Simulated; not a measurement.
# Ge2H6 (singlet): one geometry, many settings at a displaced geometry (v1)

What do other methods and options give for Ge2H6 (singlet) at this geometry, and how long do they take?

Program: an electronic-structure code, Gaussian basis. Level of theory: the settings change from run to run. These are calculated values, not measurements.

13 further runs of the same task are left out: 5 that didn't finish, 8 set aside as unsound or not needed.

### 1 The geometry

The geometry is a PBE0/def2-TZVP stationary point (not a proven minimum) with its atoms shifted at random (size 0.040 Å). No spin-orbit coupling is included. The filled d shell of Ge may be among the frozen orbitals whatever the setting's name suggests; the logs give the count.

8 atoms, charge 0, spin multiplicity 1.

Atoms are counted from 1 here; the program's logs count them from 0.

Bond lengths: Ge1–Ge2 2.421 Å, Ge1–H3 1.563 Å, Ge1–H4 1.548 Å, Ge1–H5 1.636 Å, Ge2–H6 1.527 Å, Ge2–H7 1.556 Å, Ge2–H8 1.554 Å. Angles: Ge2–Ge1–H3 108.6°, Ge2–Ge1–H4 112.5°, Ge2–Ge1–H5 112.3°, H3–Ge1–H4 111.2°, H3–Ge1–H5 105.8°, H4–Ge1–H5 106.3°, Ge1–Ge2–H6 109.6°, Ge1–Ge2–H7 110.2°, Ge1–Ge2–H8 112.2°, H6–Ge2–H7 112.0°, H6–Ge2–H8 107.3°, H7–Ge2–H8 105.7°.

### 2 CASCI(8,4)/STO-3G

in.yaml

```yaml
crystal:
  periodic: [false, false, false]
  atoms:
    - {symbol: Ge, position_ang: [-1.209869, 0.003171, 0.006909]}
    - {symbol: Ge, position_ang: [1.210898, -0.004206, -0.004240]}
    - {symbol: H, position_ang: [-1.702955, 1.485696, -0.038521]}
    - {symbol: H, position_ang: [-1.797882, -0.746280, 1.226981]}
    - {symbol: H, position_ang: [-1.840314, -0.715659, -1.320920]}
    - {symbol: H, position_ang: [1.717629, -1.443907, -0.039693]}
    - {symbol: H, position_ang: [1.755582, 0.774285, 1.228529]}
    - {symbol: H, position_ang: [1.793728, 0.720417, -1.248680]}
basis:
  gaussian: {orbitals: STO-3G, point_charges: [{charge: 0.50, position_ang: [6.725, -0.902, 0.184]}]}
correlation: {active_space: {window: {electrons: 8, orbitals: 4}, fixed_orbitals: true}}
accuracy: high
```

The run is started by

```console
dft run in.yaml --threads 1 --pin off --events-out ev --progress --plain --max-ram 2393MiB
```

The log of the run:

```text
Functional definition: HF
  name "HF"
  cite "Fock, Z. Phys. 61, 126 (1930) doi:10.1007/BF01340294"
  parent pbe
  exchange = exact_x
  correlation = 0
612 factors; integrals over basis functions are off by at most 1.0e-8 eV
mean field evaluation 1: about -111757.2510 eV, gradient 8.0e0 eV
mean field evaluation 2: about -111757.2537 eV, gradient 8.0e0 eV
mean field evaluation 4: about -111757.6480 eV, gradient 3.1e-1 eV
mean field evaluation 8: about -111757.6493 eV, gradient 9.0e-8 eV
mean field -111757.64927567 eV, -4107.0178588254 hartree, gradient 2.0e-8 eV, S^2 0.000000; 0 other end points of the search recorded, 0 dependent functions left out
reference -111757.64927567 eV, -4107.0178588254 hartree; 35, 35 occupied and 7, 7 virtual orbitals, 612 factors
state -111757.64927567 eV, -4107.0178588254 hartree
Total energy: -111757.64927567 eV, -4107.0178588254 hartree
```

It took 2.9 s on 1 thread of Intel Xeon at 2.50GHz, shared host.

From the report: 1 determinant; active occupations 2.00, 2.00, 2.00, 2.00. With so small a space the active step adds no correlation: the energy is the mean field's.

### 3 NEVPT4(SD)(10,7)/STO-3G

in.yaml, as its differences from that of step 2:

```diff
@@ -12,4 +12,3 @@
 basis:
-  gaussian: {orbitals: STO-3G, point_charges: [{charge: 0.50, position_ang: [6.725, -0.902, 0.184]}]}
-correlation: {active_space: {window: {electrons: 8, orbitals: 4}, fixed_orbitals: true}}
-accuracy: high
+  gaussian: {orbitals: STO-3G}
+correlation: {method: fic_nevpt4_sd, electrons: valence, active_space: {window: {electrons: 10, orbitals: 7}}}
```

Launched as before.

The log of the run:

```text
Functional definition: HF
  name "HF"
  cite "Fock, Z. Phys. 61, 126 (1930) doi:10.1007/BF01340294"
  parent pbe
  exchange = exact_x
  correlation = 0
437 factors; integrals over basis functions are off by at most 3.8e-5 eV
mean field evaluation 1: about -111757.2522 eV, gradient 8.0e0 eV
mean field evaluation 2: about -111757.2504 eV, gradient 8.0e0 eV
mean field evaluation 4: about -111757.6456 eV, gradient 3.1e-1 eV
mean field evaluation 8: about -111757.6469 eV, gradient 9.0e-7 eV
mean field -111757.64692277 eV, -4107.0177723580 hartree, gradient 2.8e-6 eV, S^2 0.000000; 0 other end points of the search recorded, 0 dependent functions left out
reference -111757.64692277 eV, -4107.0177723580 hartree; 35, 35 occupied and 7, 7 virtual orbitals, 437 factors
state -111758.59634998 eV, -4107.0526631644 hartree
state -111758.59634998 eV, -4107.0526631644 hartree; corrected -111760.73441416 eV, -4107.1312355737 hartree
state -111758.35009569 eV, -4107.0436134863 hartree
state -111758.35009569 eV, -4107.0436134863 hartree; corrected -111760.73977797 eV, -4107.1314326903 hartree
state -111758.35009569 eV, -4107.0436134863 hartree; corrected -111760.73977797 eV, -4107.1314326903 hartree
state -111758.57422245 eV, -4107.0518499927 hartree
state -111758.57422245 eV, -4107.0518499927 hartree; corrected -111760.77135882 eV, -4107.1325932652 hartree
state -111758.57422245 eV, -4107.0518499927 hartree; corrected -111760.77135882 eV, -4107.1325932652 hartree
WARN: the results are in doubt because another end's mean lies 0.022 eV lower, and its corrected mean 0.037 eV higher
Total energy: -111760.77135882 eV, -4107.1325932652 hartree
In doubt: another end's mean lies 0.022 eV lower, and its corrected mean 0.037 eV higher
```

It took 25 s on 1 thread of Intel Xeon at 2.50GHz, shared host.

From the report: 441 determinants; active occupations 2.00, 2.00, 2.00, 1.97, 1.97, 0.03, 0.02. Mind the lines of doubt at the end of the log.

### 4 BCCD on RHF/cc-pVDZ

in.yaml, as its differences from that of step 3:

```diff
@@ -12,3 +12,6 @@
 basis:
-  gaussian: {orbitals: STO-3G}
-correlation: {method: fic_nevpt4_sd, electrons: valence, active_space: {window: {electrons: 10, orbitals: 7}}}
+  gaussian: {orbitals: cc-pVDZ}
+magnetization: {spin_polarized: false}
+correlation: {method: bccd, electrons: outside_noble_gas}
+scf: {lower_state_search: full}
+output: {forces: true}
```

The command is unchanged.

The log of the run:

```text
Functional definition: HF
  name "HF"
  cite "Fock, Z. Phys. 61, 126 (1930) doi:10.1007/BF01340294"
  parent pbe
  exchange = exact_x
  correlation = 0
910 factors; integrals over basis functions are off by at most 9.3e-4 eV
mean field evaluation 1: about -113039.2212 eV, gradient 1.2e1 eV
mean field evaluation 2: about -113039.2277 eV, gradient 1.2e1 eV
mean field evaluation 4: about -113040.0657 eV, gradient 8.2e-1 eV
mean field evaluation 8: about -113040.0697 eV, gradient 3.4e-6 eV
mean field evaluation 16: about -113040.0695 eV, gradient 1.6e-1 eV
mean field -113040.06967959 eV, -4154.1459394138 hartree, gradient 2.7e-6 eV, S^2 0.000000; 0 other end points of the search recorded, 0 dependent functions left out
28 core orbitals not correlated: weight in the atoms' cores, before any rotation towards them, 0.999 or more for the frozen orbitals, at most 0.000 for the correlated occupied ones
reference -113040.06967959 eV, -4154.1459394138 hartree; 7, 7 occupied and 49, 49 virtual orbitals, 910 factors
second order -5.60018583 eV of doubles, -0.00000000 eV of singles
cycle   1  -6.60192141 eV  change    -1.0e0 eV  update   7.4e-2
cycle   2  -6.94582362 eV  change   -3.4e-1 eV  update   2.6e-2
cycle   3  -6.95436585 eV  change   -8.5e-3 eV  update   5.8e-3
cycle   4  -6.95120572 eV  change    3.2e-3 eV  update   1.7e-3
cycle   5  -6.95045104 eV  change    7.5e-4 eV  update   4.9e-4
cycle   6  -6.95024718 eV  change    2.0e-4 eV  update   1.2e-4
cycle   7  -6.95023586 eV  change    1.1e-5 eV  update   3.3e-5
cycle   8  -6.95025413 eV  change   -1.8e-5 eV  update   8.7e-6
cycle   9  -6.95025447 eV  change   -3.5e-7 eV  update   2.8e-6
the calculation of the forces begins
Total energy: -113047.01993407 eV, -4154.4013565547 hartree
Atom 0 at    -1.209869     0.003171     0.006909 Å, force    -1.012882    -0.212849    -1.142492 eV/Å
Atom 1 at     1.210898    -0.004206    -0.004240 Å, force     0.414929     0.432590    -0.086548 eV/Å
Atom 2 at    -1.702955     1.485696    -0.038521 Å, force     0.016167    -0.287310     0.132470 eV/Å
Atom 3 at    -1.797882    -0.746280     1.226981 Å, force     0.056801     0.120373     0.003745 eV/Å
Atom 4 at    -1.840314    -0.715659    -1.320920 Å, force     0.573383     0.509504     0.987598 eV/Å
Atom 5 at     1.717629    -1.443907    -0.039693 Å, force     0.180349    -0.273373     0.122313 eV/Å
Atom 6 at     1.755582     0.774285     1.228529 Å, force    -0.069339    -0.227112    -0.066413 eV/Å
Atom 7 at     1.793728     0.720417    -1.248680 Å, force    -0.159408    -0.061823     0.049327 eV/Å
Dipole moment:     0.030598    -0.010521     0.047391 e Å
```

It took 24 s on 1 thread of Intel Xeon at 2.50GHz, shared host; peak memory 0.28 GiB.

From the report: correlation -6.9503 eV; largest double amplitude 0.04.

### 5 CCSD on RHF/cc-pVDZ

in.yaml, as its differences from that of step 4:

```diff
@@ -14,4 +14,3 @@
 magnetization: {spin_polarized: false}
-correlation: {method: bccd, electrons: outside_noble_gas}
-scf: {lower_state_search: full}
-output: {forces: true}
+correlation: {method: ccsd, electrons: valence}
+accuracy: high
```

Launched as before.

The log of the run:

```text
Functional definition: HF
  name "HF"
  cite "Fock, Z. Phys. 61, 126 (1930) doi:10.1007/BF01340294"
  parent pbe
  exchange = exact_x
  correlation = 0
1938 factors; integrals over basis functions are off by at most 4.8e-9 eV
mean field evaluation 1: about -113039.2115 eV, gradient 1.2e1 eV
mean field evaluation 2: about -113039.2261 eV, gradient 1.2e1 eV
mean field evaluation 4: about -113040.0658 eV, gradient 8.2e-1 eV
mean field evaluation 8: about -113040.0699 eV, gradient 2.7e-6 eV
mean field evaluation 16: about -113040.0478 eV, gradient 8.1e-1 eV
mean field -113040.06989930 eV, -4154.1459474880 hartree, gradient 1.3e-8 eV, S^2 0.000000; 0 other end points of the search recorded, 0 dependent functions left out
18 core orbitals not correlated: weight in the atoms' cores, before any rotation towards them, 1.000 or more for the frozen orbitals, at most 0.000 for the correlated occupied ones
reference -113040.06989930 eV, -4154.1459474880 hartree; 17, 17 occupied and 49, 49 virtual orbitals, 1938 factors
second order -6.76055027 eV of doubles, -0.00000000 eV of singles
cycle   1  -7.66864872 eV  change   -9.1e-1 eV  update   7.9e-2
cycle   2  -8.05362218 eV  change   -3.8e-1 eV  update   2.6e-2
cycle   3  -8.07724791 eV  change   -2.4e-2 eV  update   7.3e-3
cycle   4  -8.07612994 eV  change    1.1e-3 eV  update   2.2e-3
cycle   5  -8.07532466 eV  change    8.1e-4 eV  update   4.9e-4
cycle   6  -8.07516272 eV  change    1.6e-4 eV  update   1.4e-4
cycle   7  -8.07515767 eV  change    5.0e-6 eV  update   3.7e-5
cycle   8  -8.07516654 eV  change   -8.9e-6 eV  update   9.1e-6
cycle   9  -8.07516751 eV  change   -9.7e-7 eV  update   3.0e-6
cycle  10  -8.07516710 eV  change    4.0e-7 eV  update   8.9e-7
cycle  11  -8.07516731 eV  change   -2.0e-7 eV  update   2.5e-7
cycle  12  -8.07516732 eV  change   -1.3e-8 eV  update   8.8e-8
cycle  13  -8.07516737 eV  change   -5.1e-8 eV  update   3.8e-8
cycle  14  -8.07516737 eV  change  -9.1e-10 eV  update   2.4e-8
cycle  15  -8.07516671 eV  change    6.6e-7 eV  update   1.3e-7
cycle  16  -8.07516662 eV  change    9.7e-8 eV  update   3.5e-8
cycle  17  -8.07516658 eV  change    3.6e-8 eV  update   9.3e-9
cycle  18  -8.07516658 eV  change    2.1e-9 eV  update   2.6e-9
Total energy: -113048.14506588 eV, -4154.4427043861 hartree
```

Wall time 35 s (1 thread of Intel Xeon at 2.50GHz, shared host); peak memory 0.41 GiB.

From the report: correlation -8.0752 eV; T1 0.008; largest double amplitude 0.04.

### 6 All runs side by side

Where basis and cores are those of an earlier RCCSDT(Q)/cc-pVDZ run (-113047.2184 eV), and the state is the same kind, the miss against it is given. † marks a result that the program doubts.

```csv
level,correlated,functions,energy (eV),from RCCSDT(Q) (meV),time
"CASCI(8,4)/STO-3G (beside a point charge)",,42,-111757.6493,,2.9 s
"NEVPT4(SD)(10,7)/STO-3G †",valence,42,-111760.7714,,25 s
BCCD on RHF/cc-pVDZ,outside noble gas,84,-113047.0199,198.4,24 s
CCSD on RHF/cc-pVDZ,valence,84,-113048.1451,,35 s
```

### 7 Results

| quantity | value |
| --- | --- |
| runs | 4 |
| quickest | CASCI(8,4)/STO-3G (beside a point charge), 2.9 s |
| slowest | CCSD on RHF/cc-pVDZ, 35 s |

In words: Total energies in different bases, with other cores or another treatment of relativity can't be set against each other. CCSD on RHF/cc-pVDZ took 12 times as long as CASCI(8,4)/STO-3G (beside a point charge); the jobs differ in more than the method.
